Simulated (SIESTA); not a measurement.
The system is ThSb.

```
CELL_PARAMETERS angstrom
0.00000 3.15900 3.15900
3.15900 0.00000 3.15900
3.15900 3.15900 0.00000
ATOMIC_POSITIONS crystal
Th 0.00000 0.00000 0.00000
Sb 0.50000 0.50000 0.50000
```

- Program: SIESTA 5.4.2
- Task: relaxation of cell and atoms
- Functional: PBE
- Potentials or basis: PseudoDojo 0.4 standard with unnamed-code NC actinides (PBE files)
- Basis: TZP (energy shift 0.003 Ry; two zetas on semicore shells)
- Grid cutoff: 800 Ry
- Energy shift: 0.003 Ry
- k mesh: 5 × 5 × 5
- Occupations: fermi-dirac, width 0.05 eV
- Spin: no spin polarisation

At the start: pressure 5.9 GPa; volume 31.52 Å³/atom.

**Question.** How do energy, volume and symmetry change on relaxing?

**Answer.** Over 6 steps the energy falls by 34.4 meV/atom and the volume is 33.42 Å³/atom (+6.0 %); space group Fm-3m (No. 225, to 0.05 Å).

Step by step:
```tsv
step	energy change (eV)	largest force (eV/Å)	pressure (GPa)	volume (Å³)
1	0.0000	0.0000	5.85	63.05
2	-0.0126	0.0000	5.32	63.41
3	-0.0680	0.0000	-0.64	67.30
4	-0.0686	0.0000	0.20	66.71
5	-0.0688	0.0000	-0.11	66.91
6	-0.0688	0.0000	0.00	66.84
```

Final structure:
```
CELL_PARAMETERS angstrom
0.00012 3.22108 3.22108
3.22108 0.00012 3.22108
3.22108 3.22108 0.00012
ATOMIC_POSITIONS crystal
Th 0.00000 0.00000 0.00000
Sb 0.50000 0.50000 0.50000
```

Caveat: short orbitals over semicore shells can move pressures by several GPa; the basis of atomic orbitals isn't converged, which shifts pressures, moduli and gaps.

Time and hardware: a run of the PBE cell relaxation behind this (2 atoms in its input) took 8.7 min of wall time on one thread of Arm Neoverse V2. Launch command: `siesta < ThSb.fdf > ThSb.out 2>&1`. The host was shared with other jobs, which can slow a run.
